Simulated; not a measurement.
# Ta2C: energy landscapes

Aim: for Ta2C, disturb the structure and relax it again and break the symmetry and see whether a relaxation comes back.

Program: an electronic-structure code. Level of theory: DFT r2SCAN, scalar-relativistic, plane waves, PAW. These are calculated values, not measurements.

2 further runs of the same task are left out: 2 set aside as unsound or not needed.

**1. The system as given**

It takes space group P-3m1 (No. 164, trigonal). The conventional cell has a = 3.110 Å, b = 3.110 Å, c = 4.942 Å, α = 90.00°, β = 90.00°, γ = 120.00°. Around Ta (site symmetry 3m) lie 3 C at 2.19 Å. C (site symmetry -3m) has 6 Ta at 2.19 Å in its first shell of neighbours.

Structure file:

```
CELL_PARAMETERS angstrom
-3.11016 0.00000 0.00000
0.00000 0.00000 -4.94230
0.00000 -5.38696 0.00000
ATOMIC_POSITIONS crystal
Ta 0.50000 0.74644 0.16667
Ta 0.00000 0.74644 0.66667
Ta 0.00000 0.25356 0.33333
Ta 0.50000 0.25356 0.83333
C 0.50000 0.00000 0.50000
C 0.00000 0.00000 0.00000
```

It is built from the cell relaxed beforehand with the same method (13.80 Å³/atom).

**2. The reference: the undisturbed cell on the scan's mesh**

Contents of input.yaml:

```yaml
crystal:
  lattice:
    - [-3.1101644559, 0.0, 0.0]
    - [0.0, 0.0, -4.9422989471]
    - [0.0, -5.3869628574, 0.0]
  atoms:
    - { symbol: Ta, position: [0.5, 0.7464364208, 0.1666666667] }
    - { symbol: Ta, position: [0.0, 0.7464364208, 0.6666666667] }
    - { symbol: Ta, position: [0.0, 0.2535635792, 0.3333333333] }
    - { symbol: Ta, position: [0.5, 0.2535635792, 0.8333333333] }
    - { symbol: C, position: [0.5, 0.0, 0.5] }
    - { symbol: C, position: [0.0, 0.0, 1.0] }
basis:
  ecutwfc: 500
kpoints:
  mp_grid: { grid: [12, 8, 6] }
hamiltonian:
  xc: r2scan
scf:
  occupations: { method: gaussian, width: 0.15 }
output:
  forces: true
  stress: true
  eigenvalues: true
```

Started as:

```bash
dft run input.yaml --threads 2 --pin off --max-ram 5120MiB --backend cpu --events-out ev --progress --plain --runs-dir out
```

The log of the run, cut to the lines that bear on the results:

```text
Warning: RAYON_NUM_THREADS=2 ignored (pool sized by the plan → 2); use --threads N
[...]
Pseudopotentials: kind: paw
Pseudopotential: Ta, paw, valence charge 13, recommended cutoff 500 eV (meta_gga), Ta.paw
Pseudopotential: C, paw, valence charge 4, recommended cutoff 500 eV (meta_gga), C.paw
Functional definition: r2SCAN
[...]
Crystal: 6 atoms, lattice volume = 82.805 Å³
Basis set: ecut = 500 eV, 2131 PW (Γ), exchange–correlation on 96×160×160 points (64 copies of the dense FFT grid, shifted against one another)
Bands: 36, of which v1, the nominal top of the filled ones, is band 30 counted from 1 (29 counted from 0)
Symmetry: 8 space group operations
[...]
SCF converged after 8 iterations
Free energy (F): -40284.809375 eV
[...]
E sigma→0 (E₀):  -40284.803081 eV
Entropy (-TS):   -0.012588 eV (-2.098 meV/atom)
Fermi energy:    18.515308 eV
[...]
--- Forces (eV/Å), atoms counted from 1 ---
  atom   1  Ta     0.00000000    -0.00408405    -0.00769326
  atom   2  Ta     0.00000000    -0.00408405    -0.00769326
  atom   3  Ta     0.00000000     0.00408405     0.00769326
  atom   4  Ta     0.00000000     0.00408405     0.00769326
  atom   5  C      0.00000000     0.00000000     0.00000000
  atom   6  C      0.00000000     0.00000000    -0.00000000
[...]
--- Stress (GPa, compression-positive) ---
        0.064972       0.000000       0.000000
        0.000000       0.056146       0.031831
        0.000000       0.031831      -0.123631
  P = ⅓ Tr σ = -0.0008 GPa (-0.008 kbar)
--- Band table (eV; the first three rows and the last of 182) ---
[...]
```

Wall time 14 s (2 threads of Intel Xeon 6975P-C (Granite Rapids), shared host); peak memory 0.92 GiB.

The cell is repeated 2 times, 6 atoms in all. The reference gives a free energy of -40284.8094 eV, pressure 0.00 GPa, largest force 0.009 eV/Å and gap on the mesh none (metal).

**3. Breaking the symmetry**

A zone-boundary wave of random shape, sigma 0.1 Å. Displacements in the unstrained cell, with the mean shift removed:

| atom | ux (Å) | uy (Å) | uz (Å) |
| --- | --- | --- | --- |
| Ta1 | -0.034 | -0.051 | -0.089 |
| Ta2 | 0.034 | 0.051 | 0.089 |
| Ta3 | -0.016 | 0.092 | -0.135 |
| Ta4 | 0.016 | -0.092 | 0.135 |
| C5 | -0.174 | -0.143 | 0.094 |
| C6 | 0.174 | 0.143 | -0.094 |

**4. Single point of the disturbed structure**

Contents of input.yaml:

```yaml
crystal:
  lattice:
    - [-3.1101644559, 0.0, 0.0]
    - [0.0, 0.0, -4.9422989471]
    - [0.0, -5.3869628574, 0.0]
  atoms:
    - { symbol: Ta, position: [0.5108302504, 0.7644959956, 0.1761780764] }
    - { symbol: Ta, position: [-0.0108302504, 0.728376846, 0.657155257] }
    - { symbol: Ta, position: [0.0052813224, 0.2808546449, 0.3162678687] }
    - { symbol: Ta, position: [0.4947186776, 0.2262725135, 0.8503987979] }
    - { symbol: C, position: [0.5560060205, -0.018929409, 0.5265078996] }
    - { symbol: C, position: [-0.0560060205, 0.018929409, 0.9734921004] }
basis:
  ecutwfc: 500
kpoints:
  mp_grid: { grid: [12, 8, 6] }
hamiltonian:
  xc: r2scan
scf:
  occupations: { method: gaussian, width: 0.15 }
output:
  forces: true
  stress: true
  eigenvalues: true
```

Started as:

```bash
dft run input.yaml --threads 2 --pin off --max-ram 5120MiB --backend cpu --events-out ev --progress --plain --runs-dir out
```

The log of the run, cut to the lines that bear on the results:

```text
Warning: RAYON_NUM_THREADS=2 ignored (pool sized by the plan → 2); use --threads N
[...]
[... 4 set-up lines as earlier in the session ...]
[...]
Crystal: 6 atoms, lattice volume = 82.805 Å³
[...]
  atom   3  Ta     0.21001169    -1.72242732     1.87866684
  atom   4  Ta     2.78229401     4.32930197    -4.68579280
  atom   5  C      3.24839942     2.72140040    -1.91765785
  atom   6  C     -5.04669907    -3.80477278     3.68806099
[...]
--- Stress (GPa, compression-positive) ---
       15.226605       5.663969      -6.792938
        5.663968       7.093157      -3.640122
       -6.792938      -3.640123       8.441806
  P = ⅓ Tr σ = 10.2539 GPa (102.539 kbar)
--- Band table (eV; the first three rows and the last of 292) ---
[...]
```

Wall time 35 s (2 threads of Intel Xeon 6975P-C (Granite Rapids), shared host); peak memory 1.1 GiB.

(Continued in part 2 of 3.)
